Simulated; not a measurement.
# C₆H₁₂O₂: single points with varied inputs, part 2 of 2

Gaussian basis; the settings change from run to run. Earlier steps stand in the parts before.

### 7 B3LYP5/STO-3G

This run has atoms shaken by 0.03 Å, high accuracy, the search for lower states set to full.

in.yaml reads:

```yaml
crystal:
  periodic: [false, false, false]
  atoms:
    - {symbol: C, position_ang: [-0.412020, -1.943606, -0.590217]}
    - {symbol: C, position_ang: [0.510576, -0.748376, -0.529835]}
    - {symbol: C, position_ang: [1.638760, -0.852650, -1.451992]}
    - {symbol: O, position_ang: [-0.242987, 0.428325, -1.109970]}
    - {symbol: C, position_ang: [-1.125271, 1.019249, -0.180284]}
    - {symbol: C, position_ang: [-0.449008, 1.818854, 0.838313]}
    - {symbol: C, position_ang: [-0.327201, 1.360953, 2.223192]}
    - {symbol: O, position_ang: [-1.301642, 2.331539, 1.900512]}
    - {symbol: H, position_ang: [-1.227476, -1.865211, 0.076705]}
    - {symbol: H, position_ang: [0.229565, -2.757329, -0.139360]}
    - {symbol: H, position_ang: [-0.667157, -2.170844, -1.585788]}
    - {symbol: H, position_ang: [0.834541, -0.418718, 0.470800]}
    - {symbol: H, position_ang: [2.287485, 0.086315, -1.493382]}
    - {symbol: H, position_ang: [2.316472, -1.693132, -1.118897]}
    - {symbol: H, position_ang: [1.380540, -1.029283, -2.528434]}
    - {symbol: H, position_ang: [-1.743641, 0.297643, 0.318620]}
    - {symbol: H, position_ang: [-1.806955, 1.635587, -0.809966]}
    - {symbol: H, position_ang: [0.267125, 2.556650, 0.481402]}
    - {symbol: H, position_ang: [-0.654534, 0.472493, 2.523390]}
    - {symbol: H, position_ang: [0.551264, 1.758628, 2.839756]}
basis:
  gaussian: {orbitals: STO-3G}
hamiltonian: {xc: {name: B3LYP5}}
accuracy: high
scf: {lower_state_search: full}
output: {forces: true}
```

Command:

```sh
$ dft run in.yaml --threads 2 --pin off --events-out ev --progress --plain --max-ram 20480MiB --backend cpu
```

Log:

```text
Functional definition: B3LYP5
  name "B3LYP5"
  cite "Stephens, Devlin, Chabalowski & Frisch, J. Phys. Chem. 98, 11623 (1994) doi:10.1021/j100096a001"
  cite "Becke, Phys. Rev. A 38, 3098 (1988) doi:10.1103/PhysRevA.38.3098"
  cite "Lee, Yang & Parr, Phys. Rev. B 37, 785 (1988) doi:10.1103/PhysRevB.37.785"
  cite "Vosko, Wilk & Nusair, Can. J. Phys. 58, 1200 (1980) doi:10.1139/p80-159"
  parameter a0 = 0.2
  parameter ax = 0.72
  parameter ac = 0.81
  exchange = (1 - a0 - ax)*slater_x + ax*b88_x + a0*exact_x
  correlation = (1 - ac)*vwn5_c + ac*lyp_c
1222 factors; integrals over basis functions are off by at most 4.5e-9 eV
mean field evaluation 1: about -10367.5109 eV, gradient 2.4e1 eV
mean field evaluation 2: about -10367.4288 eV, gradient 2.4e1 eV
mean field evaluation 4: about -10369.2169 eV, gradient 1.8e0 eV
mean field evaluation 8: about -10369.2258 eV, gradient 3.3e-2 eV
mean field evaluation 16: about -10369.2258 eV, gradient 1.4e-6 eV
mean field -10369.22579145 eV, -381.0620193222 hartree, gradient 3.6e-8 eV, S^2 0.000000; 0 other end points of the search recorded, 0 dependent functions left out
the calculation of the forces begins
reference -10369.22583590 eV, -381.0620209555 hartree; 32, 32 occupied and 20, 20 virtual orbitals, 1222 factors
Total energy: -10369.22583590 eV, -381.0620209555 hartree
Atom 0 at    -0.412020    -1.943606    -0.590217 Å, force     3.119233    -2.183537     2.766445 eV/Å
Atom 1 at     0.510576    -0.748376    -0.529835 Å, force    -3.061210     3.672960     0.272182 eV/Å
Atom 2 at     1.638760    -0.852650    -1.451992 Å, force     5.131170    -0.370888    -2.507418 eV/Å
Atom 3 at    -0.242987     0.428325    -1.109970 Å, force     1.562790    -0.829376    -2.094502 eV/Å
Atom 4 at    -1.125271     1.019249    -0.180284 Å, force    -1.894591    -0.533334    -1.894800 eV/Å
Atom 5 at    -0.449008     1.818854     0.838313 Å, force     0.953739     2.207509     0.373523 eV/Å
Atom 6 at    -0.327201     1.360953     2.223192 Å, force     4.930172     4.067373     1.652550 eV/Å
Atom 7 at    -1.301642     2.331539     1.900512 Å, force    -2.424190     2.054478     0.260256 eV/Å
Atom 8 at    -1.227476    -1.865211     0.076705 Å, force    -1.841192     0.392890     0.751149 eV/Å
Atom 9 at     0.229565    -2.757329    -0.139360 Å, force    -0.897753     0.068192    -0.835794 eV/Å
Atom 10 at    -0.667157    -2.170844    -1.585788 Å, force    -0.743179    -0.491417    -1.827856 eV/Å
Atom 11 at     0.834541    -0.418718     0.470800 Å, force     0.159172    -0.731450     0.553008 eV/Å
Atom 12 at     2.287485     0.086315    -1.493382 Å, force    -0.947088    -1.063618     0.478420 eV/Å
Atom 13 at     2.316472    -1.693132    -1.118897 Å, force    -0.472688     0.681589    -0.486408 eV/Å
Atom 14 at     1.380540    -1.029283    -2.528434 Å, force    -0.371954    -0.153014     0.899959 eV/Å
Atom 15 at    -1.743641     0.297643     0.318620 Å, force    -1.187801    -1.117691     0.820887 eV/Å
Atom 16 at    -1.806955     1.635587    -0.809966 Å, force     0.056216     0.239548     0.223254 eV/Å
Atom 17 at     0.267125     2.556650     0.481402 Å, force     0.686598     0.291789    -0.372066 eV/Å
Atom 18 at    -0.654534     0.472493     2.523390 Å, force    -1.864970    -5.516403     1.644216 eV/Å
Atom 19 at     0.551264     1.758628     2.839756 Å, force    -0.892473    -0.685599    -0.677004 eV/Å
Dipole moment:     0.201909    -0.305234     0.097158 e Å
```

Run time: 5.5 s. Hardware: 2 threads of AMD EPYC 7R13, shared host.

Largest force 6.602 eV/Å, dipole 1.82 D.

### 8 LC-wPBE/def2-TZVPD

This run has charge +1, multiplicity 2, restricted open-shell orbitals.

in.yaml reads:

```yaml
crystal:
  periodic: [false, false, false]
  atoms:
    - {symbol: C, position_ang: [-0.373135, -1.959123, -0.568170]}
    - {symbol: C, position_ang: [0.484111, -0.706305, -0.585622]}
    - {symbol: C, position_ang: [1.697144, -0.863259, -1.474047]}
    - {symbol: O, position_ang: [-0.242653, 0.406591, -1.090871]}
    - {symbol: C, position_ang: [-1.143604, 0.996333, -0.192398]}
    - {symbol: C, position_ang: [-0.453907, 1.834299, 0.850449]}
    - {symbol: C, position_ang: [-0.285863, 1.380728, 2.227974]}
    - {symbol: O, position_ang: [-1.291974, 2.317917, 1.886504]}
    - {symbol: H, position_ang: [-1.260108, -1.838277, 0.057325]}
    - {symbol: H, position_ang: [0.195207, -2.805099, -0.174464]}
    - {symbol: H, position_ang: [-0.699807, -2.202565, -1.582204]}
    - {symbol: H, position_ang: [0.818985, -0.483694, 0.437273]}
    - {symbol: H, position_ang: [2.305096, 0.042843, -1.457767]}
    - {symbol: H, position_ang: [2.311465, -1.703488, -1.143820]}
    - {symbol: H, position_ang: [1.384471, -1.047440, -2.504927]}
    - {symbol: H, position_ang: [-1.786706, 0.258638, 0.306533]}
    - {symbol: H, position_ang: [-1.792730, 1.641119, -0.791450]}
    - {symbol: H, position_ang: [0.254094, 2.564097, 0.458669]}
    - {symbol: H, position_ang: [-0.649699, 0.394492, 2.509700]}
    - {symbol: H, position_ang: [0.529603, 1.772204, 2.831313]}
basis:
  gaussian: {orbitals: def2-TZVPD}
total_charge: 1
magnetization: {spin_polarized: false, initial_magnetization: 1}
hamiltonian: {xc: {name: LC-wPBE}}
output: {forces: true}
```

Command:

```sh
$ dft run in.yaml --threads 2 --pin off --events-out ev --progress --plain --max-ram 20480MiB --backend cuda --devices 0, --max-vram 18GiB
```

Log, cut to the lines that bear on the results:

```text
Functional definition: LC-wPBE
  name "LC-wPBE"
  cite "Vydrov & Scuseria, J. Chem. Phys. 125, 234109 (2006) doi:10.1063/1.2409292"
  cite "Heyd & Scuseria, J. Chem. Phys. 120, 7274 (2004) doi:10.1063/1.1668634"
  cite "Ernzerhof & Perdew, J. Chem. Phys. 109, 3313 (1998) doi:10.1063/1.476928"
  cite "Perdew, Burke & Ernzerhof, Phys. Rev. Lett. 77, 3865 (1996) doi:10.1103/PhysRevLett.77.3865"
  parent pbe
[...]
2024 factors; their error is unknown
983 factors; integrals over basis functions are off by at most 3.8e-5 eV
[...]
mean field -10498.54041249 eV, -385.8142439928 hartree, gradient 6.1e-5 eV, S^2 0.750000; 4 other end points of the search recorded, 0 dependent functions left out
[...]
reference -10498.54041250 eV, -385.8142439932 hartree; 32, 31 occupied and 378, 379 virtual orbitals, 2024 factors
Total energy: -10498.54041250 eV, -385.8142439932 hartree
[...]
Atom 10 at    -0.699807    -2.202565    -1.582204 Å, force     0.091646     0.011323     0.069870 eV/Å
Atom 11 at     0.818985    -0.483694     0.437273 Å, force    -0.477291     0.222601     0.085633 eV/Å
Atom 12 at     2.305096     0.042843    -1.457767 Å, force     0.006237    -0.078181     0.020990 eV/Å
Atom 13 at     2.311465    -1.703488    -1.143820 Å, force    -0.128568     0.081309     0.049292 eV/Å
Atom 14 at     1.384471    -1.047440    -2.504927 Å, force     0.079445    -0.042068     0.058810 eV/Å
Atom 15 at    -1.786706     0.258638     0.306533 Å, force     0.430564    -0.203703     0.019657 eV/Å
Atom 16 at    -1.792730     1.641119    -0.791450 Å, force     0.201194     0.025351    -0.056390 eV/Å
Atom 17 at     0.254094     2.564097     0.458669 Å, force    -0.188893    -0.010443    -0.154164 eV/Å
Atom 18 at    -0.649699     0.394492     2.509700 Å, force    -0.026575     0.049168     0.036811 eV/Å
Atom 19 at     0.529603     1.772204     2.831313 Å, force    -0.040302    -0.005080    -0.078117 eV/Å
Dipole moment:     0.242294    -0.551671    -0.258664 e Å
```

Run time: 8.5 s. Hardware: 1 × H100 (card shared with other runs) with 2 threads of AMD EPYC 7R13, shared host; peak host memory 1.1 GiB.

Largest force 1.958 eV/Å.

### 9 B3LYP/STO-3G

Options: multiplicity 3, atoms shaken by 0.03 Å, D3(BJ) dispersion, relativity set to scalar.

in.yaml reads:

```yaml
crystal:
  periodic: [false, false, false]
  atoms:
    - {symbol: C, position_ang: [-0.393407, -1.970204, -0.626560]}
    - {symbol: C, position_ang: [0.496718, -0.740475, -0.611092]}
    - {symbol: C, position_ang: [1.788538, -0.846975, -1.460325]}
    - {symbol: O, position_ang: [-0.231650, 0.418573, -1.046585]}
    - {symbol: C, position_ang: [-1.115990, 1.002835, -0.199573]}
    - {symbol: C, position_ang: [-0.462235, 1.852924, 0.851143]}
    - {symbol: C, position_ang: [-0.237668, 1.326791, 2.278434]}
    - {symbol: O, position_ang: [-1.325645, 2.276474, 1.862585]}
    - {symbol: H, position_ang: [-1.265960, -1.816926, 0.037250]}
    - {symbol: H, position_ang: [0.137563, -2.811414, -0.176318]}
    - {symbol: H, position_ang: [-0.644976, -2.186435, -1.556729]}
    - {symbol: H, position_ang: [0.846110, -0.470706, 0.441773]}
    - {symbol: H, position_ang: [2.303688, 0.016677, -1.461281]}
    - {symbol: H, position_ang: [2.285410, -1.723107, -1.173696]}
    - {symbol: H, position_ang: [1.414599, -1.089266, -2.575993]}
    - {symbol: H, position_ang: [-1.760285, 0.284733, 0.330547]}
    - {symbol: H, position_ang: [-1.812177, 1.656098, -0.798274]}
    - {symbol: H, position_ang: [0.309907, 2.561532, 0.488392]}
    - {symbol: H, position_ang: [-0.616138, 0.357768, 2.499957]}
    - {symbol: H, position_ang: [0.554318, 1.790371, 2.799962]}
basis:
  gaussian: {orbitals: STO-3G}
magnetization: {spin_polarized: true, initial_magnetization: 2}
hamiltonian: {xc: {name: B3LYP}, dispersion: d3bj, pseudopotentials: {relativity: scalar}}
```

Command:

```sh
$ dft run in.yaml --threads 2 --pin off --events-out ev --progress --plain --max-ram 20480MiB --backend cpu
```

Log, cut to the lines that bear on the results:

```text
Functional definition: B3LYP
  name "B3LYP"
  cite "Stephens, Devlin, Chabalowski & Frisch, J. Phys. Chem. 98, 11623 (1994) doi:10.1021/j100096a001"
  cite "Becke, Phys. Rev. A 38, 3098 (1988) doi:10.1103/PhysRevA.38.3098"
  cite "Lee, Yang & Parr, Phys. Rev. B 37, 785 (1988) doi:10.1103/PhysRevB.37.785"
  cite "Vosko, Wilk & Nusair, Can. J. Phys. 58, 1200 (1980) doi:10.1139/p80-159"
[...]
751 factors; integrals over basis functions are off by at most 4.2e-5 eV
[...]
mean field -10372.11362701 eV, -381.1681453214 hartree, gradient 5.3e-5 eV, S^2 2.004083; 4 other end points of the search recorded, 0 dependent functions left out
reference -10372.11387062 eV, -381.1681542741 hartree; 33, 31 occupied and 19, 21 virtual orbitals, 751 factors
Total energy: -10372.83050165 eV, -381.1944899786 hartree
Relativity: scalar
```

Run time: 3.3 s. Hardware: 2 threads of AMD EPYC 7R13, shared host.

⟨S²⟩ 2.004.

### 10 B97/cc-pVTZ-DK

in.yaml reads:

```yaml
crystal:
  periodic: [false, false, false]
  atoms:
    - {symbol: C, position_ang: [-0.373135, -1.959123, -0.568170]}
    - {symbol: C, position_ang: [0.484111, -0.706305, -0.585622]}
    - {symbol: C, position_ang: [1.697144, -0.863259, -1.474047]}
    - {symbol: O, position_ang: [-0.242653, 0.406591, -1.090871]}
    - {symbol: C, position_ang: [-1.143604, 0.996333, -0.192398]}
    - {symbol: C, position_ang: [-0.453907, 1.834299, 0.850449]}
    - {symbol: C, position_ang: [-0.285863, 1.380728, 2.227974]}
    - {symbol: O, position_ang: [-1.291974, 2.317917, 1.886504]}
    - {symbol: H, position_ang: [-1.260108, -1.838277, 0.057325]}
    - {symbol: H, position_ang: [0.195207, -2.805099, -0.174464]}
    - {symbol: H, position_ang: [-0.699807, -2.202565, -1.582204]}
    - {symbol: H, position_ang: [0.818985, -0.483694, 0.437273]}
    - {symbol: H, position_ang: [2.305096, 0.042843, -1.457767]}
    - {symbol: H, position_ang: [2.311465, -1.703488, -1.143820]}
    - {symbol: H, position_ang: [1.384471, -1.047440, -2.504927]}
    - {symbol: H, position_ang: [-1.786706, 0.258638, 0.306533]}
    - {symbol: H, position_ang: [-1.792730, 1.641119, -0.791450]}
    - {symbol: H, position_ang: [0.254094, 2.564097, 0.458669]}
    - {symbol: H, position_ang: [-0.649699, 0.394492, 2.509700]}
    - {symbol: H, position_ang: [0.529603, 1.772204, 2.831313]}
basis:
  gaussian: {orbitals: cc-pVTZ-DK}
hamiltonian: {xc: {name: B97}}
output: {forces: true}
```

Command:

```sh
$ dft run in.yaml --threads 2 --pin off --events-out ev --progress --plain --max-ram 20480MiB --backend cuda --devices 0, --max-vram 18GiB
```

Log, cut to the lines that bear on the results:

```text
Functional definition: B97
  name "B97"
  cite "Becke, J. Chem. Phys. 107, 8554 (1997) doi:10.1063/1.475007"
[...]
      + integral(e_c_pw_opposite_spin*poly(b97_u_opposite, cos0, cos1, cos2))
2044 factors; their error is unknown
[...]
mean field -10515.93685283 eV, -386.4535513835 hartree, gradient 1.7e-5 eV, S^2 0.000000; 0 other end points of the search recorded, 0 dependent functions left out
[...]
reference -10515.93688417 eV, -386.4535525353 hartree; 32, 32 occupied and 376, 376 virtual orbitals, 2044 factors
Total energy: -10515.93688417 eV, -386.4535525353 hartree
Relativity: scalar
Atom 0 at    -0.373135    -1.959123    -0.568170 Å, force    -0.171240    -0.276982     0.013425 eV/Å
Atom 1 at     0.484111    -0.706305    -0.585622 Å, force     0.102850     0.016543     0.242767 eV/Å
[...]
Atom 10 at    -0.699807    -2.202565    -1.582204 Å, force    -0.017321    -0.019608    -0.014051 eV/Å
Atom 11 at     0.818985    -0.483694     0.437273 Å, force     0.020431    -0.025014    -0.003213 eV/Å
Atom 12 at     2.305096     0.042843    -1.457767 Å, force     0.025403     0.012270    -0.009581 eV/Å
Atom 13 at     2.311465    -1.703488    -1.143820 Å, force     0.029658    -0.016306    -0.002884 eV/Å
Atom 14 at     1.384471    -1.047440    -2.504927 Å, force     0.012982    -0.002332    -0.025919 eV/Å
Atom 15 at    -1.786706     0.258638     0.306533 Å, force    -0.032519     0.008815    -0.002987 eV/Å
Atom 16 at    -1.792730     1.641119    -0.791450 Å, force    -0.020606     0.012223    -0.018732 eV/Å
Atom 17 at     0.254094     2.564097     0.458669 Å, force     0.013431     0.009599    -0.013025 eV/Å
Atom 18 at    -0.649699     0.394492     2.509700 Å, force     0.015220    -0.011875     0.031076 eV/Å
Atom 19 at     0.529603     1.772204     2.831313 Å, force     0.018381    -0.010565     0.024667 eV/Å
Dipole moment:     0.262905    -0.318620     0.092798 e Å
```

Run time: 4.3 s. Hardware: 1 × H100 (card shared with other runs) with 2 threads of AMD EPYC 7R13, shared host.

Largest force 0.600 eV/Å, dipole 2.03 D.

### 11 The runs in one table

| level | charge | multiplicity | geometry | functions | energy (eV) | time |
| --- | --- | --- | --- | --- | --- | --- |
| BHLYP/aug-cc-pVTZ | 0 | 1 | scaled | 644 | -10486.886 | 4.2 s |
| wB97/STO-3G | 0 | 1 | relaxed | 52 | -10377.380 | 4.2 s |
| wB97X/cc-pVTZ-DK | 0 | 1 | shaken | 408 | -10516.407 | 4.6 s |
| revPBE0/def2-TZVPP | 0 | 1 | relaxed | 416 | -10510.843 | 2.4 s |
| B97M-V/6-31G | 0 | 3 | relaxed | 96 | -10498.565 | 28 s |
| B3LYP5/STO-3G | 0 | 1 | shaken | 52 | -10369.226 | 5.5 s |
| LC-wPBE/def2-TZVPD | 1 | 2 | relaxed | 410 | -10498.540 | 8.5 s |
| B3LYP/STO-3G | 0 | 3 | shaken | 52 | -10372.831 | 3.3 s |
| B97/cc-pVTZ-DK | 0 | 1 | relaxed | 408 | -10515.937 | 4.3 s |

### 12 Results

This closing draws on all 2 parts.

| quantity | value |
| --- | --- |
| runs | 9 |
| quickest | revPBE0/def2-TZVPP, 2.4 s |
| slowest | B97M-V/6-31G, 28 s |
| spread of total energies, same state and geometry | 138.6 eV |
| dipole, same state and geometry | 1.58 to 2.03 D |

In words: Run time spans a factor of 11, from revPBE0/def2-TZVPP to B97M-V/6-31G. The jobs differ in tasks and options as well as level. The totals spread over 139 eV; they can't be compared across methods or bases. At the PBE0-D4/def2-TZVP geometry and in the same state, the sound runs without point charges leave forces up to 3.37 eV/Å (wB97/STO-3G), against 7.4 eV/Å where the atoms were moved.
